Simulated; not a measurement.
Molecular dynamics of LuTlTe₂

Input file:

```yaml
crystal:
  lattice:
    - [-4.44672, -2.567315, 8.266047]
    - [4.44672, -2.567315, 8.266047]
    - [0.0, 5.13463, 8.266047]
  atoms:
    - { symbol: Lu, position: [0.5, 0.5, 0.5] }
    - { symbol: Tl, position: [0.0, 0.0, 0.0] }
    - { symbol: Te, position: [0.7639968, 0.7639968, 0.7639968] }
    - { symbol: Te, position: [0.2360032, 0.2360032, 0.2360032] }
    - { symbol: Lu, position: [0.0, 0.0, 0.5] }
    - { symbol: Tl, position: [0.5, 0.5, 0.0] }
    - { symbol: Te, position: [0.2639968, 0.2639968, 0.7639968] }
    - { symbol: Te, position: [0.7360032, 0.7360032, 0.2360032] }
    - { symbol: Lu, position: [0.0, 0.5, 0.0] }
    - { symbol: Tl, position: [0.5, 0.0, 0.5] }
    - { symbol: Te, position: [0.2639968, 0.7639968, 0.2639968] }
    - { symbol: Te, position: [0.7360032, 0.2360032, 0.7360032] }
    - { symbol: Lu, position: [0.5, 0.0, 0.0] }
    - { symbol: Tl, position: [0.0, 0.5, 0.5] }
    - { symbol: Te, position: [0.7639968, 0.2639968, 0.2639968] }
    - { symbol: Te, position: [0.2360032, 0.7360032, 0.7360032] }
basis:
  ecutwfc: 420.0
kpoints:
  mp_grid: { grid: [2, 2, 2] }
hamiltonian:
  xc: pbe
scf:
  occupations: { method: fermi_dirac, width: 0.24 }
  lower_state_search: "off"
md:
  timestep: 3.38
  n_steps: 130
  ensemble: nvt_langevin
  temperature: 2800.0
  initial_velocities: maxwell_boltzmann
  seed: 649214
  friction: 0.02
```

Command:

```bash
$ dft run input.yaml --threads 4 --pin off --max-ram 10240MiB --backend cpu --events-out ev --progress --plain --runs-dir out
```

It starts from an unrelaxed structure (largest force component 0.12 eV/Å).

Output, in part (step lines):

```
md step     0: t =     0.00 fs  T =  2625.0 K  F+E_penalty+E_count = -160561.58099217 eV  E_kin = 5.428920 eV  (10 SCF iters)
md step     1: t =     3.38 fs  T =  2856.1 K  F+E_penalty+E_count = -160561.57356963 eV  E_kin = 5.906913 eV  (10 SCF iters)
md step     2: t =     6.76 fs  T =  2897.2 K  F+E_penalty+E_count = -160561.53676836 eV  E_kin = 5.991954 eV  (10 SCF iters)
md step     3: t =    10.14 fs  T =  3111.0 K  F+E_penalty+E_count = -160561.46550649 eV  E_kin = 6.433980 eV  (10 SCF iters)
md step     4: t =    13.52 fs  T =  3242.8 K  F+E_penalty+E_count = -160561.35343281 eV  E_kin = 6.706596 eV  (10 SCF iters)
md step     5: t =    16.90 fs  T =  2862.7 K  F+E_penalty+E_count = -160561.21090776 eV  E_kin = 5.920462 eV  (8 SCF iters)
md step     6: t =    20.28 fs  T =  3199.1 K  F+E_penalty+E_count = -160561.03792916 eV  E_kin = 6.616315 eV  (8 SCF iters)
md step     7: t =    23.66 fs  T =  3022.1 K  F+E_penalty+E_count = -160560.83653178 eV  E_kin = 6.250221 eV  (8 SCF iters)
[... lines left out ...]
md step   129: t =   436.02 fs  T =  3526.3 K  F+E_penalty+E_count = -160557.65911706 eV  E_kin = 7.292909 eV  (8 SCF iters)
md step   130: t =   439.40 fs  T =  3417.9 K  F+E_penalty+E_count = -160557.75474066 eV  E_kin = 7.068707 eV  (10 SCF iters)
```

The steps, from the saved trajectory:

| time (fs) | T (K) | potential energy less start (eV) |
| --- | --- | --- |
| 0 | 2625 | 0.000 |
| 13.52 | 3243 | 0.228 |
| 27.04 | 2558 | 0.944 |
| 40.56 | 2169 | 1.715 |
| 54.08 | 1938 | 2.256 |
| 67.6 | 2665 | 2.367 |
| 81.12 | 1927 | 2.466 |
| 94.64 | 1760 | 2.435 |
| 108.16 | 1962 | 2.321 |
| 121.68 | 2874 | 2.248 |
| 135.2 | 2787 | 2.663 |
| 148.72 | 3139 | 3.153 |
| 162.24 | 3236 | 3.376 |
| 175.76 | 3232 | 3.520 |
| 189.28 | 3428 | 3.903 |
| 202.8 | 3023 | 4.438 |
| 216.32 | 2311 | 5.096 |
| 229.84 | 1838 | 5.451 |
| 243.36 | 1746 | 5.467 |
| 256.88 | 2347 | 5.386 |
| 270.4 | 2318 | 4.771 |
| 283.92 | 2694 | 4.420 |
| 297.44 | 2084 | 3.999 |
| 310.96 | 2736 | 3.729 |
| 324.48 | 2602 | 3.789 |
| 338 | 2174 | 3.989 |
| 351.52 | 2461 | 3.954 |
| 365.04 | 2540 | 4.214 |
| 378.56 | 2775 | 4.251 |
| 392.08 | 2335 | 3.901 |
| 405.6 | 3081 | 3.818 |
| 419.12 | 2633 | 3.914 |
| 432.64 | 3103 | 3.996 |

All steps were run. The mean temperature of the second half is 11 % below the set value. A run of 0.44 ps of so small a system gives no equilibrium averages. Limits of this set-up: coarse k mesh.

Mean squared displacements from the first frame to the last, about the centre of mass: Lu 0.19 Å², Tl 0.22 Å², Te 0.29 Å².

Last frame:

```xyz
16
Lattice="-4.4467 -2.5673 8.2660 4.4467 -2.5673 8.2660 0.0000 5.1346 8.2660" Properties=species:S:1:pos:R:3
Lu -0.086 0.097 11.765
Tl -0.369 0.276 -0.109
Te -1.035 -0.655 19.108
Te -0.318 -0.766 5.916
Lu -0.363 2.315 4.327
Tl -0.088 -2.471 8.538
Te -0.697 2.299 10.735
Te -0.268 -2.309 13.747
Lu 1.688 -1.321 4.163
Tl -2.556 0.922 7.916
Te 2.432 -1.821 10.579
Te -2.861 1.032 14.414
Lu -3.025 -1.482 4.068
Tl 1.625 1.121 7.751
Te -2.647 -1.420 10.898
Te 1.703 0.899 14.238
```

The run took 27 min on 4 threads of AMD EPYC 7B13 (Zen 3) (shared host), peak memory 3.1 GiB.
